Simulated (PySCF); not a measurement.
# BiS: changing the method

Aim: see what other levels and later steps give for BiS.

Computed with PySCF 2.14.0. Level: method and basis as typed in the scripts.

4 further runs of the same task are left out: 2 for a known fault of the program, 2 that didn't finish.

**1. Starting geometry**

BiS: 2 atoms, charge 0, spin multiplicity 2.

Bond lengths: Bi1–S2 2.445 Å.

**2. The base run**

File input.py:

```python
from pyscf import gto, dft

mol = gto.M(
    atom='Bi 0 0 0; S 0 0 2.445',
    basis='lanl2dz',
    ecp={'Bi': 'lanl2dz', 'S': 'lanl2dz'},
    charge=0,
    spin=1,
    verbose=4,
)
mf = dft.UKS(mol, xc='revpbe')
mf = mf.newton()
mf.kernel()
mf.stability(internal=True, external=True)
mf.dip_moment()
print('orbital energies (hartree):', [e[max(0, n-3):n+3].round(4) for e, n in zip(mf.mo_energy, mol.nelec)])
```

Command:

```console
> OMP_NUM_THREADS=1 python input.py
```

Standard output:

```text
PySCF version 2.14.0

[INPUT] verbose = 4
[INPUT] num. atoms = 2
[INPUT] num. electrons = 11
[INPUT] charge = 0
[INPUT] spin (= nelec alpha-beta = 2S) = 1
[INPUT] symmetry False subgroup None
[INPUT] Mole.unit = angstrom
[INPUT] Symbol           X                Y                Z      unit          X                Y                Z       unit  Magmom
[INPUT]  1 Bi     0.000000000000   0.000000000000   0.000000000000 AA    0.000000000000   0.000000000000   0.000000000000 Bohr   0.0
[INPUT]  2 S      0.000000000000   0.000000000000   2.445000000000 AA    0.000000000000   0.000000000000   4.620380374562 Bohr   0.0

nuclear repulsion = 6.49297191312884
number of shells = 8
number of NR pGTOs = 24
number of NR cGTOs = 16
basis = lanl2dz
ecp = {'Bi': 'lanl2dz', 'S': 'lanl2dz'}

******** <class 'pyscf.soscf.newton_ah.SecondOrderUKS'> ********
method = SecondOrderUKS
initial guess = minao
damping factor = 0
level_shift factor = 0
DIIS = <class 'pyscf.scf.diis.CDIIS'>
diis_start_cycle = 1
diis_space = 8
diis_damp = 0
SCF conv_tol = 1e-09
SCF conv_tol_grad = None
SCF max_cycles = 50
direct_scf = True
direct_scf_tol = 1e-13
number electrons alpha = 6  beta = 5
XC library pyscf.dft.libxc version 7.0.0
    S. Lehtola, C. Steigemann, M. J.T. Oliveira, and M. A.L. Marques.,  SoftwareX 7, 1–5 (2018)
XC functionals = revpbe
    Y. Zhang and W. Yang.,  Phys. Rev. Lett. 80, 890 (1998)
    J. P. Perdew, K. Burke, and M. Ernzerhof.,  Phys. Rev. Lett. 77, 3865 (1996)
    J. P. Perdew, K. Burke, and M. Ernzerhof.,  Phys. Rev. Lett. 78, 1396 (1997)
radial grids:
    Treutler-Ahlrichs [JCP 102, 346 (1995); DOI:10.1063/1.469408] (M4) radial grids

becke partition: Becke, JCP 88, 2547 (1988); DOI:10.1063/1.454033
pruning grids: <function nwchem_prune>
grids dens level: 3
symmetrized grids: False
atomic radii adjust function: <function treutler_atomic_radii_adjust>
small_rho_cutoff = 0
******** <class 'pyscf.dft.uks.UKS'> Newton solver flags ********
SCF tol = 1e-09
conv_tol_grad = None
max. SCF cycles = 50
direct_scf = True
direct_scf_tol = 1e-13
max_cycle_inner = 12
max_stepsize = 0.05
ah_start_tol = 1e+09
ah_level_shift = 0
ah_conv_tol = 1e-12
ah_lindep = 1e-14
ah_start_cycle = 1
ah_max_cycle = 40
ah_grad_trust_region = 2.5
kf_interval = 4
kf_trust_region = 5
canonicalization = True
Set conv_tol_grad to 3.16228e-05
tot grids = 42328

[... the frontier-level lines of each cycle are left out ...]

Initial guess E= -14.8145258407834  |g|= 0.827686
macro= 0  E= -15.5387995043849  delta_E= -0.724274  |g|= 0.210792  3 KF 18 JK
macro= 1  E= -15.5931164107912  delta_E= -0.0543169  |g|= 0.0132156  3 KF 12 JK
macro= 2  E= -15.5931808748503  delta_E= -6.44641e-05  |g|= 3.47462e-05  3 KF 13 JK
macro= 3  E= -15.5931808748513  delta_E= -1.0445e-12  |g|= 5.37972e-06  1 KF 2 JK
Canonicalize SCF orbitals
macro X = 4  E=-15.5931808748513  |g|= 5.37972e-06  total 11 KF 50 JK

converged SCF energy = -15.5931808748513  <S^2> = 0.76063527  2S+1 = 2.0106071
uhf_internal: lowest eigs of H = [1.52931679e-06 4.96426469e-02 9.08559048e-02]
<class 'pyscf.soscf.newton_ah.SecondOrderUKS'> wavefunction is stable in the internal stability analysis

WARN: Not enough eigenvectors (len(x0)=1, nroots=3)

uhf_real2complex: lowest eigs of H = [0.16197982]
<class 'pyscf.soscf.newton_ah.SecondOrderUKS'> wavefunction is stable in the real -> complex stability analysis
uhf_external: lowest eigs of H = [-0.02331682 -0.01112317  0.00925861]
<class 'pyscf.soscf.newton_ah.SecondOrderUKS'> wavefunction has an UHF/UKS -> GHF/GKS instability
Dipole moment(X, Y, Z, Debye):  0.00000,  0.00000, -3.53811
orbital energies (hartree): [array([-0.2493, -0.2452, -0.1685, -0.1703, -0.0688,  0.2397]), array([-0.2709, -0.2464, -0.2243, -0.1601, -0.1352, -0.0601])]
```

Run time: 7.9 s. Hardware: 1 thread of Arm Neoverse N1, shared host.

In short: E(SCF) = -15.593181 Eh, 4 macro-iterations, ⟨S²⟩ = 0.761, μ = 3.54 D, internal stable; real -> complex stable; UHF/UKS -> GHF/GKS unstable.

The bond length is a typed value, not an optimised one.

**3. MP2 (UHF)**

Edit 1 changes step after the SCF: stability → mp2; SCF type: UKS → UHF; functional: revpbe → none (Hartree–Fock).

Edit input.py of step 2 so:

```diff
@@ -1,2 +1,2 @@
-from pyscf import gto, dft
+from pyscf import gto, scf, mp
 
@@ -10,6 +10,6 @@
 )
-mf = dft.UKS(mol, xc='revpbe')
+mf = scf.UHF(mol)
 mf = mf.newton()
 mf.kernel()
-mf.stability(internal=True, external=True)
+mp.MP2(mf).kernel()
 mf.dip_moment()
```

Command:

```console
> OMP_NUM_THREADS=1 python input.py
```

Standard output:

```text
[... 20 set-up lines left out, the same as in an earlier log ...]
******** <class 'pyscf.soscf.newton_ah.SecondOrderUHF'> ********
method = SecondOrderUHF
[... 13 set-up lines left out, the same as in an earlier log ...]
******** <class 'pyscf.scf.uhf.UHF'> Newton solver flags ********
[... 19 set-up lines left out, the same as in an earlier log ...]
[... the frontier-level lines of each cycle are left out ...]
[... 1 set-up line left out, the same as in an earlier log ...]
[... 1 set-up line left out, the same as in an earlier log ...]
[... 1 set-up line left out, the same as in an earlier log ...]
Initial guess E= -15.0289119853699  |g|= 0.367739
macro= 0  E= -15.1802072884544  delta_E= -0.151295  |g|= 0.0883047  3 KF 19 JK
macro= 1  E= -15.19249045112  delta_E= -0.0122832  |g|= 0.0167028  3 KF 9 JK
macro= 2  E= -15.1925969414383  delta_E= -0.00010649  |g|= 0.00075702  2 KF 8 JK
macro= 3  E= -15.192596942005  delta_E= -5.66708e-10  |g|= 1.68516e-05  1 KF 3 JK
Canonicalize SCF orbitals
macro X = 4  E=-15.192596942005  |g|= 1.68516e-05  total 10 KF 44 JK
converged SCF energy = -15.192596942005  <S^2> = 1.5944868  2S+1 = 2.7162377

******** <class 'pyscf.mp.ump2.UMP2'> ********
nocc = (np.int64(6), np.int64(5)), nmo = (16, 16)
E(UMP2) = -15.2372691438853  E_corr = -0.0446722018803069
E(SCS-UMP2) = -15.2378742825319  E_corr = -0.0452773405269501
E_corr(same-spin) = -0.00961073276471327
E_corr(oppo-spin) = -0.0350614691155936
Dipole moment(X, Y, Z, Debye):  0.00000,  0.00000, -3.51467
orbital energies (hartree): [array([-0.3783, -0.3435, -0.2957,  0.0163,  0.0621,  0.3732]), array([-0.4398, -0.3966, -0.3857,  0.01  ,  0.0179,  0.0806])]
```

Run time: 1.1 s. Hardware: 1 thread of Arm Neoverse N1, shared host.

This run: E(SCF) = -15.192597 Eh, 4 macro-iterations, E(MP2) − E(SCF) = -0.04467 Eh, ⟨S²⟩ = 1.594, μ = 3.51 D (of the SCF density).

⟨S²⟩ = 1.59 against 0.75 for a pure state: the determinant is spin-contaminated.

**4. Population analysis**

Edit 2 changes step after the SCF: stability → analyze.

Edit input.py of step 2 so:

```diff
@@ -13,3 +13,3 @@
 mf.kernel()
-mf.stability(internal=True, external=True)
+mf.mulliken_pop()
 mf.dip_moment()
```

Command:

```console
> OMP_NUM_THREADS=1 python input.py
```

Standard output:

```text
[... 78 set-up lines left out, the same as in an earlier log ...]
macro= 0  E= -15.5387995043849  delta_E= -0.724274  |g|= 0.210792  3 KF 18 JK
macro= 1  E= -15.5931164107912  delta_E= -0.0543169  |g|= 0.0132156  3 KF 12 JK
macro= 2  E= -15.5931808748503  delta_E= -6.44641e-05  |g|= 3.47462e-05  3 KF 13 JK
macro= 3  E= -15.5931808748513  delta_E= -1.0445e-12  |g|= 5.37972e-06  1 KF 2 JK
Canonicalize SCF orbitals
macro X = 4  E=-15.5931808748513  |g|= 5.37972e-06  total 11 KF 50 JK

converged SCF energy = -15.5931808748513  <S^2> = 0.76063527  2S+1 = 2.0106071
 ** Mulliken pop       alpha | beta **
pop of  0 Bi 6s        0.40252 | 0.40178
pop of  0 Bi 7s        0.59413 | 0.59109
pop of  0 Bi 6px       0.20705 | 0.14978
pop of  0 Bi 6py       0.53942 | 0.13795
pop of  0 Bi 6pz       0.30106 | 0.28939
pop of  0 Bi 7px       0.17645 | 0.13137
pop of  0 Bi 7py       0.45659 | 0.13198
pop of  0 Bi 7pz       0.08169 | 0.07561
pop of  1 S 3s        0.53664 | 0.53551
pop of  1 S 4s        0.46217 | 0.46232
pop of  1 S 3px       0.29503 | 0.34012
pop of  1 S 3py       0.49184 | 0.33779
pop of  1 S 3pz       0.33239 | 0.34136
pop of  1 S 4px       0.33085 | 0.37873
pop of  1 S 4py       0.50277 | 0.39228
pop of  1 S 4pz       0.28941 | 0.30293
In total             6.00000 | 5.00000
 ** Mulliken atomic charges   ( Nelec_alpha | Nelec_beta ) **
charge of  0Bi =      0.33215  (     2.75890      1.90895 )
charge of  1S =     -0.33215  (     3.24110      3.09105 )
Dipole moment(X, Y, Z, Debye):  0.00000,  0.00000, -3.53811
orbital energies (hartree): [array([-0.2493, -0.2452, -0.1685, -0.1703, -0.0688,  0.2397]), array([-0.2709, -0.2464, -0.2243, -0.1601, -0.1352, -0.0601])]
```

Wall time 4.2 s (1 thread of Arm Neoverse N1, shared host).

This run: E(SCF) = -15.593181 Eh (no change), 4 macro-iterations, ⟨S²⟩ = 0.761, μ = 3.54 D.

**5. Pbesol**

Edit 3 changes functional: revpbe → pbesol.

Edit input.py of step 2 so:

```diff
@@ -10,3 +10,3 @@
 )
-mf = dft.UKS(mol, xc='revpbe')
+mf = dft.UKS(mol, xc='pbesol')
 mf = mf.newton()
```

Command:

```console
> OMP_NUM_THREADS=1 python input.py
```

Standard output:

```text
[... 37 set-up lines left out, the same as in an earlier log ...]
XC functionals = pbesol
    J. P. Perdew, A. Ruzsinszky, G. I. Csonka, O. A. Vydrov, G. E. Scuseria, L. A. Constantin, X. Zhou, and K. Burke.,  Phys. Rev. Lett. 100, 136406 (2008)
    J. P. Perdew, A. Ruzsinszky, G. I. Csonka, O. A. Vydrov, G. E. Scuseria, L. A. Constantin, X. Zhou, and K. Burke.,  Phys. Rev. Lett. 100, 136406 (2008)
[... 30 set-up lines left out, the same as in an earlier log ...]
[... the frontier-level lines of each cycle are left out ...]
[... 1 set-up line left out, the same as in an earlier log ...]
[... 1 set-up line left out, the same as in an earlier log ...]
[... 1 set-up line left out, the same as in an earlier log ...]
Initial guess E= -14.740485647951  |g|= 0.822684
macro= 0  E= -15.3754576778544  delta_E= -0.634972  |g|= 0.232039  3 KF 17 JK
macro= 1  E= -15.5138448298653  delta_E= -0.138387  |g|= 0.0821699  3 KF 12 JK
macro= 2  E= -15.5146716815246  delta_E= -0.000826852  |g|= 0.000113212  4 KF 18 JK
macro= 3  E= -15.5146717919122  delta_E= -1.10388e-07  |g|= 2.3708e-05  2 KF 8 JK
macro= 4  E= -15.5146717919122  delta_E= -7.10543e-15  |g|= 6.42012e-06  1 KF 2 JK
Canonicalize SCF orbitals
macro X = 5  E=-15.5146717919122  |g|= 6.42012e-06  total 14 KF 63 JK

converged SCF energy = -15.5146717919122  <S^2> = 0.75675495  2S+1 = 2.0067436
uhf_internal: lowest eigs of H = [1.44860257e-07 6.11993713e-02 9.97816737e-02]
<class 'pyscf.soscf.newton_ah.SecondOrderUKS'> wavefunction is stable in the internal stability analysis

WARN: Not enough eigenvectors (len(x0)=1, nroots=3)

uhf_real2complex: lowest eigs of H = [0.16336453]
<class 'pyscf.soscf.newton_ah.SecondOrderUKS'> wavefunction is stable in the real -> complex stability analysis
uhf_external: lowest eigs of H = [-0.02265571 -0.01112907  0.0131539 ]
<class 'pyscf.soscf.newton_ah.SecondOrderUKS'> wavefunction has an UHF/UKS -> GHF/GKS instability
Dipole moment(X, Y, Z, Debye):  0.00000,  0.00000, -3.57321
orbital energies (hartree): [array([-0.251 , -0.2454, -0.1666, -0.1703, -0.07  ,  0.2398]), array([-0.2706, -0.247 , -0.2258, -0.1601, -0.136 , -0.0608])]
```

It took 7.2 s on 1 thread of Arm Neoverse N1, shared host.

Result: E(SCF) = -15.514672 Eh, 5 macro-iterations, ⟨S²⟩ = 0.757, μ = 3.57 D, internal stable; real -> complex stable; UHF/UKS -> GHF/GKS unstable.

(Part 1 of 2 ends here.)
